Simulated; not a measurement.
# CaF2: a listed cell, distorted in several ways

How do energy, forces, pressure and gap of CaF2 change under random distortions, further strains and shifts, distortions that keep the symmetry? Each case is one self-consistent run.

Computed with an electronic-structure code (DFT PBEsol, scalar-relativistic, plane waves, PAW, unless a step's input says otherwise).

**1. The structure to begin with**

Symmetry: P4/mmm, No. 123, tetragonal system. Conventional cell: a = 3.750 Å, b = 3.750 Å, c = 3.023 Å, α = 90.00°, β = 90.00°, γ = 90.00°. Ca (site symmetry 4/mmm) has 8 F at 2.41 Å as nearest neighbours. F (site symmetry mmm) is surrounded by 4 Ca at 2.41 Å.

Coordinates:

```cif
data_structure
_symmetry_space_group_name_H-M 'P4/mmm'
_symmetry_Int_Tables_number 123
_cell_length_a 3.7496
_cell_length_b 3.7496
_cell_length_c 3.0229
_cell_angle_alpha 90.000
_cell_angle_beta 90.000
_cell_angle_gamma 90.000
_cell_volume 42.50
loop_
_atom_site_label
_atom_site_type_symbol
_atom_site_symmetry_multiplicity
_atom_site_Wyckoff_symbol
_atom_site_fract_x
_atom_site_fract_y
_atom_site_fract_z
_atom_site_occupancy
Ca1 Ca 1 b 0.00000 0.00000 0.50000 1
F1 F 2 f 0.00000 0.50000 0.00000 1
```

The structure comes from the Materials Project (structure only).

**2. Random moves and strain, cell strained**

The change: strain xx, yy, zz, yz, xz, xy = -1.9, -1.7, -3.3, -0.7, -0.4, +1.0 %; atoms moved by 0.06 Å root mean square, at most 0.08 Å.

Input file input.yaml:

```yaml
crystal:
  lattice:
    - [3.6784810959, 0.0359209093, -0.0163481383]
    - [0.0359209093, 3.6871426095, -0.0248221733]
    - [-0.0131798178, -0.0200115583, 2.9237128479]
  atoms:
    - { symbol: Ca, position: [0.0007654205, -0.0106785493, 0.4908762927] }
    - { symbol: F, position: [0.0001706861, 0.5037310915, -0.0152337462] }
    - { symbol: F, position: [0.4990665604, 0.0069474578, 0.0243541454] }
basis:
  ecutwfc: 420
kpoints:
  mp_grid: { grid: [6, 6, 8] }
hamiltonian:
  xc: pbesol
scf:
  occupations: { method: gaussian, width: 0.02 }
output:
  forces: true
  stress: true
  eigenvalues: true
  populations: true
```

The run is started by

```
dft run input.yaml --threads 1 --pin off --max-ram 1331MiB --backend cpu --events-out ev --progress --plain --runs-dir out
```

What it wrote (excerpt; [...] marks lines left out):

```text
Warning: RAYON_NUM_THREADS=1 ignored (pool sized by the plan → 1); use --threads N
[...]
Pseudopotentials: kind: paw
Pseudopotential: Ca, paw, valence charge 10, recommended cutoff 420 eV (normal), Ca.paw
Pseudopotential: F, paw, valence charge 7, recommended cutoff 420 eV (normal), F.paw
Functional definition: PBEsol
[...]
Crystal: 3 atoms, lattice volume = 39.648 Å³
Basis set: ecut = 420 eV, 759 PW (Γ), exchange–correlation on 50×50×40 points (8 copies of the dense FFT grid, shifted against one another)
Bands: 16, of which v1, the nominal top of the filled ones, is band 12 counted from 1 (11 counted from 0)
Symmetry: 1 space group operations
Space group: P1 (ITA 1), of the structure as read, at distance tolerance 3.4e-5 Å
k-points: 148 of 288 (time reversal used)
[...]
SCF iter   1: F=—  HF=-3400.163619 eV  |F-HF|=—  |Δ(HF+E_count)|=         —  Δρ=1.40e-2  dr2=4.79e-2  ethr=1.77e-3  ⟨swp⟩=8.1  Hψ=16093  notcnv=0
[...]
SCF iter   6: F=-3400.147810 eV  HF=-3400.147810 eV  |F-HF|=3.99e-9  |Δ(HF+E_count)|=   2.59e-7  Δρ=5.71e-6  dr2=9.28e-9  ethr=4.17e-10  ⟨swp⟩=5.7  Hψ=11319  notcnv=0
[...]
SCF converged after 6 iterations
Free energy (F): -3400.147810 eV
[...]
E sigma→0 (E₀):  -3400.147810 eV
Fermi energy:    6.760250 eV
[...]
--- Forces (eV/Å), atoms counted from 1 ---
  atom   1  Ca     0.00534444     0.17474129     0.17988965
  atom   2  F     -0.01710711    -0.09954321    -0.07340360
  atom   3  F      0.01175271    -0.07512592    -0.10648182
[...]
--- Stress (GPa, compression-positive) ---
        1.069159      -1.054532       0.166909
       -1.054532       0.518842       0.126535
        0.166909       0.126535       4.216200
  P = ⅓ Tr σ = 1.9347 GPa (19.347 kbar)
--- Band table (eV; the first three rows and the last of 148) ---
  k-point 0: bands = ["-32.8007", "-16.4114", "-15.7284", "-13.8470", "-13.8286", "-13.4720", "1.7005", "1.7934", "2.7633", "3.1082", "3.4675", "3.6248", "9.3291", "11.0164", "12.2078", "12.7635"]
[...]
--- Löwdin populations: 3 sites ---
  site symbol       q [e]
     0     Ca      8.2549
     1      F      7.7557
     2      F      7.7555
  spilling = 0.009747 (of n_electrons = 24.000000)
```

Wall time 19 s (1 thread of an x86-64 CPU, shared host); peak memory 0.38 GiB.

Per atom:

```tsv
atom	Löwdin electrons
Ca1	8.26
F2	7.76
F3	7.76
```

The Löwdin counts miss 0.23 of the 24 electrons, which the atomic orbitals do not span, so they are no charges.

**3. A change within the space group**

The change: strain xx, yy, zz, yz, xz, xy = +7.5, +7.5, -1.5, +0.0, +0.0, +0.0 %.

Input file input.yaml:

```yaml
crystal:
  lattice:
    - [4.0292911458, 0.0, 0.0]
    - [0.0, 4.0292911458, 0.0]
    - [0.0, 0.0, 2.9763414324]
  atoms:
    - { symbol: Ca, position: [0.0, 0.0, 0.5] }
    - { symbol: F, position: [0.0, 0.5, 0.0] }
    - { symbol: F, position: [0.5, 0.0, 0.0] }
basis:
  ecutwfc: 420
kpoints:
  mp_grid: { grid: [6, 6, 8] }
hamiltonian:
  xc: pbesol
scf:
  occupations: { method: gaussian, width: 0.02 }
output:
  forces: true
  stress: true
  eigenvalues: true
```

The run is started by

```
dft run input.yaml --threads 1 --pin off --max-ram 1331MiB --backend cpu --events-out ev --progress --plain --runs-dir out
```

What it wrote (excerpt; [...] marks lines left out):

```text
Warning: RAYON_NUM_THREADS=1 ignored (pool sized by the plan → 1); use --threads N
[...]
[... 4 set-up lines as earlier in the session ...]
[...]
Crystal: 3 atoms, lattice volume = 48.321 Å³
Basis set: ecut = 420 eV, 937 PW (Γ), exchange–correlation on 54×54×40 points (8 copies of the dense FFT grid, shifted against one another)
Bands: 16, of which v1, the nominal top of the filled ones, is band 12 counted from 1 (11 counted from 0)
Symmetry: 16 space group operations
Space group: P4/mmm (ITA 123), of the structure as read, at distance tolerance 3.6e-5 Å
k-points: 50 of 288
[...]
SCF iter   1: F=—  HF=-3399.780517 eV  |F-HF|=—  |Δ(HF+E_count)|=         —  Δρ=1.24e-2  dr2=4.60e-2  ethr=1.77e-3  ⟨swp⟩=7.7  Hψ=5175  notcnv=0
[...]
SCF iter   6: F=-3399.766780 eV  HF=-3399.766780 eV  |F-HF|=3.21e-9  |Δ(HF+E_count)|=   3.48e-7  Δρ=7.56e-6  dr2=2.11e-8  ethr=4.17e-10  ⟨swp⟩=5.9  Hψ=3871  notcnv=0
[...]
SCF converged after 6 iterations
Free energy (F): -3399.766780 eV
[...]
E sigma→0 (E₀):  -3399.766780 eV
Fermi energy:    4.540428 eV
[...]
--- Forces (eV/Å), atoms counted from 1 ---
  atom   1  Ca     0.00000000     0.00000000     0.00000000
  atom   2  F      0.00000000     0.00000000     0.00000000
  atom   3  F      0.00000000    -0.00000000    -0.00000000
[...]
--- Stress (GPa, compression-positive) ---
      -14.060570       0.000000       0.000000
        0.000000     -14.060570       0.000000
        0.000000       0.000000      -1.033335
  P = ⅓ Tr σ = -9.7182 GPa (-97.182 kbar)
--- Band table (eV; the first three rows and the last of 50) ---
  k-point 0: bands = ["-35.6683", "-17.7612", "-17.3702", "-16.6401", "-16.6401", "-16.4207", "0.1894", "0.1894", "1.2891", "1.5470", "1.6171", "1.6171", "6.9060", "8.0980", "9.6473", "9.8358"]
[...]
```

It took 4.4 s on 1 thread of an x86-64 CPU, shared host; peak memory 0.33 GiB.

**4. A distortion that keeps the symmetry**

What differs from the listed cell: strain xx, yy, zz, yz, xz, xy = -4.7, -4.7, -1.7, +0.0, +0.0, +0.0 %.

Changes to input.yaml since step 3:

```diff
@@ -2,5 +2,5 @@
   lattice:
-    - [4.0292911458, 0.0, 0.0]
-    - [0.0, 4.0292911458, 0.0]
-    - [0.0, 0.0, 2.9763414324]
+    - [3.5734555562, 0.0, 0.0]
+    - [0.0, 3.5734555562, 0.0]
+    - [0.0, 0.0, 2.9715954888]
   atoms:
```

The run is started by

```
dft run input.yaml --threads 1 --pin off --max-ram 1331MiB --backend cpu --events-out ev --progress --plain --runs-dir out
```

What it wrote (excerpt; [...] marks lines left out):

```text
Warning: RAYON_NUM_THREADS=1 ignored (pool sized by the plan → 1); use --threads N
[...]
[... 4 set-up lines as earlier in the session ...]
[...]
Crystal: 3 atoms, lattice volume = 37.946 Å³
Basis set: ecut = 420 eV, 733 PW (Γ), exchange–correlation on 48×48×40 points (8 copies of the dense FFT grid, shifted against one another)
Bands: 16, of which v1, the nominal top of the filled ones, is band 12 counted from 1 (11 counted from 0)
[... 1 set-up line as earlier in the session ...]
Space group: P4/mmm (ITA 123), of the structure as read, at distance tolerance 3.4e-5 Å
k-points: 50 of 288
[...]
SCF iter   1: F=—  HF=-3400.128977 eV  |F-HF|=—  |Δ(HF+E_count)|=         —  Δρ=1.44e-2  dr2=4.81e-2  ethr=1.77e-3  ⟨swp⟩=7.7  Hψ=5260  notcnv=0
[...]
SCF iter   6: F=-3400.113053 eV  HF=-3400.113053 eV  |F-HF|=3.74e-9  |Δ(HF+E_count)|=   1.98e-7  Δρ=6.41e-6  dr2=1.12e-8  ethr=4.17e-10  ⟨swp⟩=5.9  Hψ=3865  notcnv=0
[...]
SCF converged after 6 iterations
Free energy (F): -3400.113053 eV
[...]
E sigma→0 (E₀):  -3400.113053 eV
Fermi energy:    7.331089 eV
[...]
--- Forces (eV/Å), atoms counted from 1 ---
  atom   1  Ca     0.00000000     0.00000000     0.00000000
  atom   2  F     -0.00000000    -0.00000000     0.00000000
  atom   3  F      0.00000000     0.00000000     0.00000000
[...]
--- Stress (GPa, compression-positive) ---
        7.711204       0.000000       0.000000
        0.000000       7.711204       0.000000
        0.000000       0.000000       1.673787
  P = ⅓ Tr σ = 5.6987 GPa (56.987 kbar)
--- Band table (eV; the first three rows and the last of 50) ---
  k-point 0: bands = ["-32.1025", "-16.0156", "-15.1434", "-13.1595", "-13.1595", "-12.8242", "2.1906", "2.1906", "3.0986", "3.5366", "4.2224", "4.2224", "9.7751", "11.9145", "12.6146", "13.5648"]
[...]
```

It took 3.5 s on 1 thread of an x86-64 CPU, shared host; peak memory 0.32 GiB.

**5. A distortion that keeps the symmetry**

Against the listed cell: strain xx, yy, zz, yz, xz, xy = -4.4, -4.4, +4.6, +0.0, +0.0, +0.0 %.

Changes to input.yaml since step 4:

```diff
@@ -2,5 +2,5 @@
   lattice:
-    - [3.5734555562, 0.0, 0.0]
-    - [0.0, 3.5734555562, 0.0]
-    - [0.0, 0.0, 2.9715954888]
+    - [3.5844418051, 0.0, 0.0]
+    - [0.0, 3.5844418051, 0.0]
+    - [0.0, 0.0, 3.1618262082]
   atoms:
```

The run is started by

```
dft run input.yaml --threads 1 --pin off --max-ram 1331MiB --backend cpu --events-out ev --progress --plain --runs-dir out
```

What it wrote (excerpt; [...] marks lines left out):

```text
Warning: RAYON_NUM_THREADS=1 ignored (pool sized by the plan → 1); use --threads N
[...]
[... 4 set-up lines as earlier in the session ...]
[...]
Crystal: 3 atoms, lattice volume = 40.624 Å³
Basis set: ecut = 420 eV, 767 PW (Γ), exchange–correlation on 48×48×48 points (8 copies of the dense FFT grid, shifted against one another)
Bands: 16, of which v1, the nominal top of the filled ones, is band 12 counted from 1 (11 counted from 0)
[... 2 set-up lines as earlier in the session ...]
k-points: 50 of 288
[...]
SCF iter   1: F=—  HF=-3400.045193 eV  |F-HF|=—  |Δ(HF+E_count)|=         —  Δρ=1.38e-2  dr2=4.74e-2  ethr=1.77e-3  ⟨swp⟩=7.5  Hψ=5170  notcnv=0
[...]
SCF iter   6: F=-3400.029427 eV  HF=-3400.029427 eV  |F-HF|=1.67e-9  |Δ(HF+E_count)|=   2.45e-7  Δρ=5.56e-6  dr2=9.17e-9  ethr=4.17e-10  ⟨swp⟩=5.1  Hψ=3605  notcnv=0
[...]
SCF converged after 6 iterations
Free energy (F): -3400.029427 eV
[...]
E sigma→0 (E₀):  -3400.029427 eV
Fermi energy:    6.696274 eV
[...]
--- Forces (eV/Å), atoms counted from 1 ---
  atom   1  Ca    -0.00000000    -0.00000000     0.00000000
  atom   2  F     -0.00000000     0.00000000     0.00000000
  atom   3  F      0.00000000     0.00000000     0.00000000
[...]
--- Stress (GPa, compression-positive) ---
        5.057312       0.000000       0.000000
        0.000000       5.057312       0.000000
        0.000000       0.000000     -13.210024
  P = ⅓ Tr σ = -1.0318 GPa (-10.318 kbar)
--- Band table (eV; the first three rows and the last of 50) ---
  k-point 0: bands = ["-33.0559", "-16.4272", "-15.5121", "-14.1048", "-14.1048", "-13.8821", "1.7297", "1.7297", "2.3733", "2.9143", "3.8189", "3.8189", "8.9736", "10.9545", "11.3180", "12.7259"]
[...]
```

Wall time 3.7 s (1 thread of an x86-64 CPU, shared host); peak memory 0.32 GiB.

**6. Summary of results**

```
step                                    case  energy (meV/atom)  pressure (GPa)  largest force (eV/Å)  gap on the mesh (eV)
   2  random moves and strain, cell strained               +0.0             1.9                  0.25                  5.14
   3         a change within the space group             +127.0            -9.7                  0.00                  4.73
   4    a distortion that keeps the symmetry              +11.6             5.7                  0.00                  4.89
   5    a distortion that keeps the symmetry              +39.5            -1.0                  0.00                  4.55
```

Energies are counted from step 2, with the smearing taken to zero. 

In words: Among the distorted cells of the listed formula and level the largest force, 0.25 eV/Å, acts on Ca1 in step 2. The pressure is 5.7 GPa in the smallest cell and -9.7 GPa in the largest; between them shape and moved atoms count too. Among the distorted cells of the listed formula and level the gap runs from 4.55 eV to 5.14 eV.

These are semilocal Kohn-Sham gaps, which aren't the measured quantity. Such gaps usually fall short of the measured ones.
